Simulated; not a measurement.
# SmTi2C: what a guessed cell relaxes into

The task: take a trial cell of SmTi2C to zero force and stress.

Computed with an electronic-structure code (DFT PBE, scalar-relativistic, plane waves, PAW; 4f electrons in the core of a trivalent norm-conserving potential, unless a step's input says otherwise).

**1. The structure to begin with**

The structure is tetragonal, space group P-4m2 (No. 115). Conventional cell: a = 3.823 Å, b = 3.823 Å, c = 5.435 Å, α = 90.00°, β = 90.00°, γ = 90.00°. Sm (site symmetry -4m2) is surrounded by 4 Ti at 2.32 Å. Around Ti (site symmetry 2mm) lie 2 Sm at 2.32 Å and 2 C at 2.37 Å. Around C (site symmetry -4m2) lie 4 Ti at 2.37 Å.

Coordinates:

```cif
data_structure
_symmetry_space_group_name_H-M 'P-4m2'
_symmetry_Int_Tables_number 115
_cell_length_a 3.8230
_cell_length_b 3.8230
_cell_length_c 5.4353
_cell_angle_alpha 90.000
_cell_angle_beta 90.000
_cell_angle_gamma 90.000
_cell_volume 79.44
loop_
_atom_site_label
_atom_site_type_symbol
_atom_site_symmetry_multiplicity
_atom_site_Wyckoff_symbol
_atom_site_fract_x
_atom_site_fract_y
_atom_site_fract_z
_atom_site_occupancy
Sm1 Sm 1 b 0.50000 0.50000 0.00000 1
Ti1 Ti 2 g 0.50000 0.00000 0.75750 1
C1 C 1 d 0.00000 0.00000 0.50000 1
```

Recipe of the guess: species swapped into a database cell of ZnGeAs2 (P-4m2, No. 115), with Sm on the Zn sites, C on the Ge sites and Ti on the As sites. The dimensions are guesses.

**2. A first look at the guess**

input.yaml

```yaml
crystal:
  lattice:
    - [3.8230213, 0.0, 0.0]
    - [0.0, 3.8230213, 0.0]
    - [0.0, 0.0, 5.43529602]
  atoms:
    - { symbol: Sm, position: [0.5, 0.5, 0.0] }
    - { symbol: Ti, position: [0.5, 0.0, 0.75749898] }
    - { symbol: Ti, position: [0.0, 0.5, 0.24250102] }
    - { symbol: C, position: [0.0, 0.0, 0.5] }
basis:
  ecutwfc: 690
kpoints:
  mp_grid: { grid: [4, 4, 4] }
hamiltonian:
  xc: pbe
  pseudopotentials:
    kind: paw
    paw: { Sm: "pseudopotentials/pbe/nc/lanthanide_3plus/Sm.nc.paw" }
scf:
  occupations: { method: gaussian, width: 0.1 }
  lower_state_search: "off"
output:
  forces: true
  stress: true
  eigenvalues: true
```

Started as:

```console
$ dft run input.yaml --threads 1 --pin off --max-ram 2560MiB --backend cpu --events-out ev --progress --plain --runs-dir out
```

Standard output, cut to the lines that bear on the results:

```text
[...]
SCF converged after 10 iterations
Free energy (F): -6332.581547 eV
[...]
E sigma→0 (E₀):  -6332.573027 eV
Entropy (-TS):   -0.017039 eV (-4.260 meV/atom)
Fermi energy:    10.269438 eV
[...]
--- Forces (eV/Å), atoms counted from 1 ---
  atom   1  Sm     0.00000000     0.00000000     0.00000000
  atom   2  Ti     0.00000000     0.00000000    -4.02120984
  atom   3  Ti     0.00000000     0.00000000     4.02120984
  atom   4  C     -0.00000000     0.00000000     0.00000000
[...]
--- Stress (GPa, compression-positive) ---
       -4.353877       0.000000       0.000000
        0.000000      -4.353877       0.000000
        0.000000       0.000000      -6.698851
  P = ⅓ Tr σ = -5.1355 GPa (-51.355 kbar)
--- Band table (eV; the first three rows and the last of 18) ---
  k-point 0: bands = ["-46.5138", "-46.4987", "-30.5525", "-23.1754", "-23.1754", "-22.8076", "-22.7204", "-22.7204", "-22.6619", "-10.3325", "-9.9266", "-9.9266", "1.2967", "7.5379", "7.7277", "8.8430", "9.2808", "9.2808", "9.7514", "9.9478", "10.6693", "10.6693", "11.2014", "11.6226"]
[...]
```

It took 9.9 s on 1 thread of Intel Xeon at 2.70GHz, shared host; peak memory 0.38 GiB.

From the probe: pressure -5.1 GPa, largest force 4.02 eV/Å, gap on this mesh none (metal). A cheap, loose relaxation comes first.

**3. Coarse relaxation**

input.yaml, as its differences from that of step 2:

```diff
@@ -26 +26,6 @@
   eigenvalues: true
+relax:
+  adjacent_minimum: "off"
+  f_tol: 0.04
+  max_steps: 70
+  cell: { stress_tol: 0.4 }
```

Started as:

```console
$ dft run input.yaml --threads 1 --pin off --max-ram 2560MiB --backend cpu --events-out ev --progress --plain --runs-dir out
```

Standard output:

```text
Warning: RAYON_NUM_THREADS=1 ignored (pool sized by the plan → 1); use --threads N
Sm: read from a norm-conserving record beside PAW files; such a site has no one-centre terms, and under a hybrid no exact exchange with its core (scaled_semilocal), whatever hamiltonian.pseudopotentials.frozen_core_exchange says
Engine: dft, x86_64-unknown-linux-gnu
Pseudopotentials: kind: paw
Pseudopotential: Sm, nc, valence charge 11, recommended cutoff 680.284656 eV (normal), <dir>
Pseudopotential: Ti, paw, valence charge 12, recommended cutoff 420 eV (normal), Ti.paw
Pseudopotential: C, paw, valence charge 4, recommended cutoff 420 eV (normal), C.paw
Functional definition: PBE
  parameter kappa = 0.804
  parameter beta = 0.06672455060314922
  exchange = pbe_x(kappa = kappa, mu = beta*pi^2/3)
  correlation = pbe_c(beta = beta)
Crystal: 4 atoms, lattice volume = 79.440 Å³
Basis set: ecut = 690 eV, 3299 PW (Γ), exchange–correlation on 72×72×96 points (8 copies of the dense FFT grid, shifted against one another)
Bands: 24, of which v1, the nominal top of the filled ones, is band 20 counted from 1 (19 counted from 0)
Symmetry: 8 space group operations
Space group: P-4m2 (ITA 115), of the structure as read, at distance tolerance 4.3e-5 Å
k-points: 18 of 64 (time reversal used)
Non-local potential: Sm, projectors of the file, l = 0: 2, l = 1: 2, l = 2: 2, l = 3: 1
Non-local potential: Ti, projectors of the file, l = 0: 3, l = 1: 2, l = 2: 3, l = 3: 1
Non-local potential: C, projectors of the file, l = 0: 2, l = 1: 2, l = 2: 1
PAW form: soft (Blöchl's): semilocal exchange-correlation on the pseudo side does not see the compensation charge
PAW one-centre angular grid: Ti, 590 points (default); XC on 64 Gauss nodes
PAW one-centre angular grid: C, 110 points (default); XC on 64 Gauss nodes
Initial density: superposition of atomic densities (chi_scale 0.1, normalization cell, long waves kept (reshape's long-wave potential 0.03 eV rms))
Initial wavefunctions: pseudopotential atomic-orbital guess
Functional: x = pbe(κ = 0.804, μ = 0.2195149727645171), c = pbe(β = 0.06672455060314922)
SCF iter   1: F=—  HF=-6335.763070 eV  |F-HF|=—  |Δ(HF+E_count)|=         —  Δρ=9.76e-2  dr2=2.80e1  ethr=3.10e-3  ⟨swp⟩=5.4  Hψ=1957  notcnv=0
preconditioner: auto → Kerker (q_TF=auto, 2.423 Å⁻¹)  [metal: Δε(μ)=0.032 eV  Ē_g=3.259 eV  σ=0.100 eV  W_gap=0.18  n_scr=20 (ndim 8)  ℏωp=16.1 eV  f_vac=0.000  D(μ)=6.57/eV (n_scr^D=90)]
SCF iter   2: F=—  HF=-6332.991550 eV  |F-HF|=—  |Δ(HF+E_count)|=    2.77e0  Δρ=2.99e-2  dr2=1.75e0  ethr=3.10e-3  ⟨swp⟩=3.0  Hψ=867  notcnv=0
SCF iter   3: F=—  HF=-6332.696726 eV  |F-HF|=—  |Δ(HF+E_count)|=   2.95e-1  Δρ=1.56e-2  dr2=4.93e-1  ethr=3.10e-3  ⟨swp⟩=2.0  Hψ=645  notcnv=0
SCF iter   4: F=—  HF=-6332.583353 eV  |F-HF|=—  |Δ(HF+E_count)|=   1.13e-1  Δρ=4.17e-3  dr2=2.27e-2  ethr=1.26e-3  ⟨swp⟩=2.3  Hψ=674  notcnv=0
SCF iter   5: F=—  HF=-6332.581804 eV  |F-HF|=—  |Δ(HF+E_count)|=   1.55e-3  Δρ=2.39e-3  dr2=6.45e-3  ethr=5.82e-5  ⟨swp⟩=2.0  Hψ=736  notcnv=0
SCF iter   6: F=—  HF=-6332.581505 eV  |F-HF|=—  |Δ(HF+E_count)|=   2.99e-4  Δρ=5.72e-4  dr2=5.43e-4  ethr=1.65e-5  ⟨swp⟩=2.0  Hψ=628  notcnv=0
SCF iter   7: F=—  HF=-6332.581541 eV  |F-HF|=—  |Δ(HF+E_count)|=   3.59e-5  Δρ=1.88e-4  dr2=4.49e-5  ethr=1.39e-6  ⟨swp⟩=2.0  Hψ=575  notcnv=0
SCF iter   8: F=—  HF=-6332.581547 eV  |F-HF|=—  |Δ(HF+E_count)|=   5.63e-6  Δρ=5.06e-5  dr2=2.67e-6  ethr=1.15e-7  ⟨swp⟩=2.0  Hψ=566  notcnv=0
SCF iter   9: F=—  HF=-6332.581547 eV  |F-HF|=—  |Δ(HF+E_count)|=   4.00e-7  Δρ=1.87e-5  dr2=4.38e-7  ethr=6.85e-9  ⟨swp⟩=2.0  Hψ=671  notcnv=0
SCF iter  10: F=-6332.581547 eV  HF=-6332.581547 eV  |F-HF|=2.57e-9  |Δ(HF+E_count)|=   1.21e-8  Δρ=4.35e-6  dr2=8.57e-9  ethr=2.56e-10  ⟨swp⟩=6.6  Hψ=2120  notcnv=0
SCF 1 converged in 10 iterations: F = -6332.581547 eV  dr2 = 8.57e-9
relax step   1: F+E_penalty+E_count = -6332.58154717 eV  Δ(F+E_penalty+E_count) = +0.000e0 eV  max|allowed force component| = 4.021e0 eV/Å  Δτ_max = 0.0000 Å  P = -5.136 GPa  Ω = 79.440 Å³  (10 SCF iters, dr2 threshold 1.00e-7 eV, accepted)
Crystal: 4 atoms, lattice volume = 75.501 Å³
Basis set: ecut = 690 eV, 3059 PW (Γ), exchange–correlation on 72×72×96 points (8 copies of the dense FFT grid, shifted against one another)
Initial density: handed on by an earlier stage of this run
Initial wavefunctions: those handed on with the density
SCF iter   1: F=—  HF=-6334.379671 eV  |F-HF|=—  |Δ(HF+E_count)|=         —  Δρ=3.39e-2  dr2=1.77e0  ethr=3.10e-3  ⟨swp⟩=6.8  Hψ=2194  notcnv=0
preconditioner: auto → Kerker (q_TF=auto, 2.444 Å⁻¹)  [metal: Δε(μ)=0.040 eV  Ē_g=3.732 eV  σ=0.100 eV  W_gap=0.22  n_scr=20 (ndim 8)  ℏωp=16.6 eV  f_vac=0.000  D(μ)=4.67/eV (n_scr^D=48)]
SCF iter   2: F=—  HF=-6334.149568 eV  |F-HF|=—  |Δ(HF+E_count)|=   2.30e-1  Δρ=1.37e-2  dr2=3.16e-1  ethr=3.10e-3  ⟨swp⟩=1.7  Hψ=602  notcnv=0
SCF iter   3: F=—  HF=-6334.103416 eV  |F-HF|=—  |Δ(HF+E_count)|=   4.62e-2  Δρ=3.17e-3  dr2=1.22e-2  ethr=8.09e-4  ⟨swp⟩=2.6  Hψ=638  notcnv=0
SCF iter   4: F=—  HF=-6334.100998 eV  |F-HF|=—  |Δ(HF+E_count)|=   2.42e-3  Δρ=1.17e-3  dr2=1.99e-3  ethr=3.13e-5  ⟨swp⟩=2.0  Hψ=721  notcnv=0
SCF iter   5: F=—  HF=-6334.100690 eV  |F-HF|=—  |Δ(HF+E_count)|=   3.07e-4  Δρ=3.80e-4  dr2=2.23e-4  ethr=5.11e-6  ⟨swp⟩=2.0  Hψ=549  notcnv=0
SCF iter   6: F=—  HF=-6334.100664 eV  |F-HF|=—  |Δ(HF+E_count)|=   2.61e-5  Δρ=1.46e-4  dr2=2.18e-5  ethr=5.72e-7  ⟨swp⟩=2.0  Hψ=559  notcnv=0
SCF iter   7: F=—  HF=-6334.100664 eV  |F-HF|=—  |Δ(HF+E_count)|=   4.75e-7  Δρ=3.26e-5  dr2=1.22e-6  ethr=5.59e-8  ⟨swp⟩=2.0  Hψ=587  notcnv=0
SCF iter   8: F=-6334.100664 eV  HF=-6334.100664 eV  |F-HF|=4.49e-9  |Δ(HF+E_count)|=   7.79e-8  Δρ=9.15e-6  dr2=6.43e-8  ethr=1.03e-9  ⟨swp⟩=6.7  Hψ=1988  notcnv=0
SCF 2 converged in 8 iterations: F = -6334.100664 eV  dr2 = 6.43e-8
relax step   2: F+E_penalty+E_count = -6334.10066375 eV  Δ(F+E_penalty+E_count) = -1.519e0 eV  max|allowed force component| = 3.551e0 eV/Å  Δτ_max = 0.1949 Å  P = -2.304 GPa  Ω = 75.501 Å³  energy of the carried Pulay correction = +1.351e-4 eV  (8 SCF iters, dr2 threshold 4.00e-7 eV, accepted)
Crystal: 4 atoms, lattice volume = 74.844 Å³
Basis set: ecut = 690 eV, 3035 PW (Γ), exchange–correlation on 72×72×96 points (8 copies of the dense FFT grid, shifted against one another)
SCF iter   1: F=—  HF=-6335.963191 eV  |F-HF|=—  |Δ(HF+E_count)|=         —  Δρ=3.41e-2  dr2=2.24e0  ethr=3.10e-3  ⟨swp⟩=7.2  Hψ=2049  notcnv=0
preconditioner: auto → Kerker (q_TF=auto, 2.447 Å⁻¹)  [metal: Δε(μ)=0.060 eV  Ē_g=3.824 eV  σ=0.100 eV  W_gap=0.33  n_scr=20 (ndim 8)  ℏωp=16.6 eV  f_vac=0.000  D(μ)=4.45/eV (n_scr^D=36)]
SCF iter   2: F=—  HF=-6335.683660 eV  |F-HF|=—  |Δ(HF+E_count)|=   2.80e-1  Δρ=1.49e-2  dr2=4.70e-1  ethr=3.10e-3  ⟨swp⟩=2.2  Hψ=616  notcnv=0
SCF iter   3: F=—  HF=-6335.612672 eV  |F-HF|=—  |Δ(HF+E_count)|=   7.10e-2  Δρ=3.91e-3  dr2=1.75e-2  ethr=1.21e-3  ⟨swp⟩=2.6  Hψ=651  notcnv=0
SCF iter   4: F=—  HF=-6335.608526 eV  |F-HF|=—  |Δ(HF+E_count)|=   4.15e-3  Δρ=1.54e-3  dr2=5.33e-3  ethr=4.49e-5  ⟨swp⟩=2.0  Hψ=676  notcnv=0
SCF iter   5: F=—  HF=-6335.607825 eV  |F-HF|=—  |Δ(HF+E_count)|=   7.00e-4  Δρ=4.52e-4  dr2=2.41e-4  ethr=1.37e-5  ⟨swp⟩=2.0  Hψ=558  notcnv=0
SCF iter   6: F=—  HF=-6335.607800 eV  |F-HF|=—  |Δ(HF+E_count)|=   2.58e-5  Δρ=1.36e-4  dr2=2.23e-5  ethr=6.18e-7  ⟨swp⟩=2.0  Hψ=559  notcnv=0
SCF iter   7: F=—  HF=-6335.607798 eV  |F-HF|=—  |Δ(HF+E_count)|=   1.03e-6  Δρ=5.24e-5  dr2=2.86e-6  ethr=5.72e-8  ⟨swp⟩=2.0  Hψ=578  notcnv=0
SCF iter   8: F=—  HF=-6335.607798 eV  |F-HF|=—  |Δ(HF+E_count)|=   2.68e-7  Δρ=1.91e-5  dr2=5.07e-7  ethr=1.03e-9  ⟨swp⟩=7.4  Hψ=2137  notcnv=0
SCF iter   9: F=-6335.607798 eV  HF=-6335.607798 eV  |F-HF|=1.51e-8  |Δ(HF+E_count)|=   5.33e-8  Δρ=4.99e-6  dr2=2.87e-8  ethr=1.03e-9  ⟨swp⟩=5.2  Hψ=1696  notcnv=0
the search or the solves at the SCF's close seem to have found levels that the self-consistency loop had missed (the run counts 1). By its estimate they hold under 1e-12 electrons; where the run keeps them, the occupations were computed again with them
SCF 3 converged in 9 iterations: F = -6335.607798 eV  dr2 = 2.87e-8
relax step   3: F+E_penalty+E_count = -6335.60779814 eV  Δ(F+E_penalty+E_count) = -1.507e0 eV  max|allowed force component| = 3.726e0 eV/Å  Δτ_max = 0.1990 Å  P = +1.003 GPa  Ω = 74.844 Å³  energy of the carried Pulay correction = +1.583e-4 eV  (9 SCF iters, dr2 threshold 4.00e-7 eV, accepted)
[... 12 lines left out ...]
relax step   4: F+E_penalty+E_count = -6337.12413862 eV  Δ(F+E_penalty+E_count) = -1.516e0 eV  max|allowed force component| = 3.271e0 eV/Å  Δτ_max = 0.1955 Å  P = +5.744 GPa  Ω = 75.152 Å³  energy of the carried Pulay correction = +1.474e-4 eV  (8 SCF iters, dr2 threshold 4.00e-7 eV, accepted)
[... 13 lines left out ...]
relax step   5: F+E_penalty+E_count = -6338.29264703 eV  Δ(F+E_penalty+E_count) = -1.169e0 eV  max|allowed force component| = 1.484e0 eV/Å  Δτ_max = 0.1957 Å  P = +7.688 GPa  Ω = 78.233 Å³  energy of the carried Pulay correction = +4.066e-5 eV  (8 SCF iters, dr2 threshold 4.00e-7 eV, accepted)
[... 13 lines left out ...]
relax step   6: F+E_penalty+E_count = -6338.86533257 eV  Δ(F+E_penalty+E_count) = -5.727e-1 eV  max|allowed force component| = 8.876e-2 eV/Å  Δτ_max = 0.1922 Å  P = +2.176 GPa  Ω = 87.689 Å³  energy of the carried Pulay correction = -2.623e-4 eV  (8 SCF iters, dr2 threshold 4.00e-7 eV, accepted)
[... 11 lines left out ...]
relax step   7: F+E_penalty+E_count = -6338.89274296 eV  Δ(F+E_penalty+E_count) = -2.741e-2 eV  max|allowed force component| = 2.287e-2 eV/Å  Δτ_max = 0.0345 Å  P = +0.077 GPa  Ω = 90.459 Å³  energy of the carried Pulay correction = -3.447e-4 eV  (6 SCF iters, dr2 threshold 4.00e-7 eV, accepted)
Basis set: ecut = 690 eV, 3725 PW (Γ), exchange–correlation on 72×72×108 points (8 copies of the dense FFT grid, shifted against one another)
Initial wavefunctions: pseudopotential atomic-orbital guess (no wavefunctions were taken with the density)
iter 1 solved again at ethr=4.19e-8 eV; its pass at ethr=3.10e-3 eV (dr2=1.64e-5 eV) is discarded
SCF iter   1: F=—  HF=-6338.893792 eV  |F-HF|=—  |Δ(HF+E_count)|=         —  Δρ=1.53e-4  dr2=1.19e-6  ethr=4.19e-8  ⟨swp⟩=4.3  Hψ=3411  notcnv=0
preconditioner: auto → Kerker (q_TF=auto, 2.371 Å⁻¹)  [metal: Δε(μ)=0.020 eV  Ē_g=3.751 eV  σ=0.100 eV  W_gap=0.11  n_scr=20 (ndim 8)  ℏωp=15.1 eV  f_vac=0.000  D(μ)=6.98/eV (n_scr^D=90)]
SCF iter   2: F=—  HF=-6338.893918 eV  |F-HF|=—  |Δ(HF+E_count)|=   1.27e-4  Δρ=7.93e-5  dr2=4.14e-7  ethr=3.05e-9  ⟨swp⟩=2.6  Hψ=679  notcnv=0
SCF iter   3: F=—  HF=-6338.893939 eV  |F-HF|=—  |Δ(HF+E_count)|=   2.06e-5  Δρ=5.17e-6  dr2=4.52e-8  ethr=1.06e-9  ⟨swp⟩=2.2  Hψ=749  notcnv=0
SCF iter   4: F=—  HF=-6338.893939 eV  |F-HF|=—  |Δ(HF+E_count)|=   2.24e-9  Δρ=2.77e-6  dr2=9.76e-9  ethr=1.16e-10  ⟨swp⟩=1.9  Hψ=557  notcnv=0
iter 5 did not close the SCF: its close was put off for the readings that it lacked (scf_convergence_deferred on its scf_iter line)
SCF iter   5: F=-6338.893939 eV  HF=-6338.893939 eV  |F-HF|=8.19e-12  |Δ(HF+E_count)|=   1.02e-8  Δρ=5.15e-7  dr2=3.28e-10  ethr=2.50e-11  ⟨swp⟩=2.0  Hψ=549  notcnv=0
SCF iter   6: F=-6338.893939 eV  HF=-6338.893939 eV  |F-HF|=7.28e-12  |Δ(HF+E_count)|=  4.82e-11  Δρ=1.74e-7  dr2=4.61e-11  ethr=1.00e-12  ⟨swp⟩=3.1  Hψ=1564  notcnv=0
SCF 8 converged in 6 iterations: F = -6338.893939 eV  dr2 = 4.61e-11
relax step   8: F+E_penalty+E_count = -6338.89393911 eV  Δ(F+E_penalty+E_count) = -1.196e-3 eV  max|allowed force component| = 2.287e-2 eV/Å  Δτ_max = 0.0000 Å  P = +0.107 GPa  Ω = 90.459 Å³  stress off target by 3.37e-1 GPa  SCF on the basis re-selected at this cell (its energy is not comparable with the rows above)  (6 SCF iters)
basis re-selected at this cell: Δ(F+E_penalty+E_count) = -1.196e-3 eV, ΔP = +0.030 GPa vs the last step (what re-selecting the basis moved, of the pressure what is left beyond the Pulay correction that the steps carried, after the strain that the cell walked since its last selection, with what the two solves' SCF thresholds leave and, on support functions, any second-order correction that the steps lacked; it is no measure of the basis error at this ecutwfc). The dense FFT grid was sized anew with the basis: this SCF ran on 36×36×54 points, the steps before it on 36×36×48, so part of this shift can come from that change (see relax.cell in the input reference). This SCF's stress stands 3.37e-1 GPa from its target on what of the cell is left free (relax.cell.stress_tol is 4.00e-1 GPa) and its largest allowed force component is 2.29e-2 eV/Å (relax.f_tol is 4.00e-2 eV/Å): within both
SCF converged after 6 iterations
Free energy (F): -6338.893939 eV
Harris-Foulkes:  -6338.893939 eV  (|F-HF|=7.28e-12)
Internal energy: -6338.859051 eV  (E = F + TS)
E sigma→0 (E₀):  -6338.876495 eV
Entropy (-TS):   -0.034888 eV (-8.722 meV/atom)
Fermi energy:    9.144233 eV
--- Per-component energies (eV) ---
  E_band       = -513.295505
  E_kinetic    = 889.848442
  E_local      = -3196.694754  (includes V_loc(G=0)·N_el)
  E_nonlocal   = 76.384239
  E_hartree    = 1276.183403
  E_xc         = -512.400422
  E_vxc        = -487.215986  (∫ρ·V_xc dr)
  E_paw        = -2194.061211  (= ΣΔE_a)
  E_vpaw       = -347.984091  (= ΣTr[D̂ρ^β])
  E_aug_tail   = -0.000006  (compensation charges beyond the density's cutoff)
  E_ewald      = -2678.118743
  E_smearing   = -0.034888  (= −TS)
  E_closure    = -0.000000  (closes the sum)
  Σ components = -6338.893939   (vs F -6338.893939, Δ=0.00e0)
--- Forces (eV/Å), atoms counted from 1 ---
  atom   1  Sm     0.00000000    -0.00000000    -0.00000000
  atom   2  Ti    -0.00000000     0.00000000    -0.02286893
  atom   3  Ti    -0.00000000     0.00000000     0.02286893
  atom   4  C     -0.00000000     0.00000000    -0.00000000
  max |Σ_I F_I| component: 2.84e-16 eV/Å
--- Stress (GPa, compression-positive) ---
        0.328196       0.000000      -0.000000
        0.000000       0.328196      -0.000000
       -0.000000      -0.000000      -0.336503
  P = ⅓ Tr σ = 0.1066 GPa (1.066 kbar)
--- Band table (eV; the first three rows and the last of 18) ---
  k-point 0: bands = ["-47.4844", "-47.3963", "-32.2279", "-23.9019", "-23.9019", "-23.7439", "-23.7333", "-23.5814", "-23.5814", "-11.5775", "-11.5211", "-11.5211", "-1.3165", "5.6545", "6.5941", "7.3842", "7.8451", "7.8451", "8.7015", "8.8730", "9.3513", "9.3513", "10.8824", "11.0808"]
  k-point 1: bands = ["-47.4844", "-47.3963", "-32.2280", "-23.9019", "-23.9019", "-23.7426", "-23.7340", "-23.5814", "-23.5814", "-11.5827", "-11.5215", "-11.5215", "-1.2975", "5.6236", "6.6288", "7.7895", "7.8403", "7.8403", "8.7797", "8.8866", "9.5943", "9.5943", "10.2992", "10.7334"]
  k-point 2: bands = ["-47.4844", "-47.3963", "-32.2280", "-23.9018", "-23.9018", "-23.7410", "-23.7351", "-23.5814", "-23.5814", "-11.5878", "-11.5218", "-11.5218", "-1.2783", "5.5588", "6.8193", "7.8357", "7.8357", "8.2208", "8.8577", "8.9004", "9.7283", "10.0121", "10.0121", "10.2110"]
  k-point 17: bands = ["-47.4392", "-47.4392", "-32.2073", "-23.9792", "-23.9576", "-23.7364", "-23.7364", "-23.6231", "-23.4732", "-11.7074", "-11.7074", "-11.5369", "0.6809", "5.1396", "5.1396", "6.2537", "8.1230", "8.5496", "8.5496", "9.6226", "10.1468", "10.3387", "10.3387", "11.0042"]
--- Relaxed structure (7 steps of the walk, 7 accepted, 1 SCFs on fresh bases) ---
  F+E_penalty+E_count = -6338.89393911 eV   max|allowed force component| = 2.287e-2 eV/Å   (the final SCF, on the basis selected at the relaxed cell)
  cell:  # Å, volume = 90.4589 Å³
    - [3.936198200210175, -3.425560587578666e-34, 8.992096542393997e-33]
    - [-3.425560587578666e-34, 3.936198200210175, 0.0]
    - [1.2784314476178789e-32, 0.0, 5.838448344068997]
  atoms:
    - { symbol: Sm, position: [0.49999999999999994, 0.49999999999999994, 3.829907632468136e-18] }
    - { symbol: Ti, position: [0.49999999999999994, -1.6149902433227427e-67, 0.5713664314879338] }
    - { symbol: Ti, position: [5.683174505231901e-34, 0.49999999999999994, 0.428633568512066] }
    - { symbol: C, position: [1.166546345810758e-33, -3.2944368572595385e-83, 0.49999999999999994] }
```

Run time: 64 s. Hardware: 1 thread of Intel Xeon at 2.70GHz, shared host; peak memory 0.42 GiB.

Relaxation path:

| step | E - E(step 1) (eV/cell) | largest force component (eV/Å) | pressure (GPa) | volume (Å³) |
| --- | --- | --- | --- | --- |
| 1 | 0.0000 | 4.0212 | -5.14 | 79.44 |
| 2 | -1.5191 | 3.5513 | -2.30 | 75.50 |
| 3 | -3.0263 | 3.7263 | 1.00 | 74.84 |
| 4 | -4.5426 | 3.2708 | 5.74 | 75.15 |
| 5 | -5.7111 | 1.4844 | 7.69 | 78.23 |
| 6 | -6.2838 | 0.0888 | 2.18 | 87.69 |
| 7 | -6.3112 | 0.0229 | 0.08 | 90.46 |
| 8 | -6.3124 | 0.0229 | 0.11 | 90.46 |

Step 1 is the start. Step 8 repeats the geometry before it on a plane-wave basis chosen anew for that cell, so its energy need not be comparable with the rows above.

|  | before | after | change |
| --- | --- | --- | --- |
| a (Å) | 3.823 | 3.936 | +3.0 % |
| b (Å) | 3.823 | 3.936 | +3.0 % |
| c (Å) | 5.435 | 5.838 | +7.4 % |
| volume (Å³/atom) | 19.86 | 22.61 | +13.9 % |
| shortest distance (Å) | 2.322 | 2.012 | -13.4 % |
| space group (0.01 Å) | P-4m2 | P-4m2 | same |

The run keeps the 8 symmetry operations of the start, so it could not have lowered the symmetry.

[end of part 1 of 2]
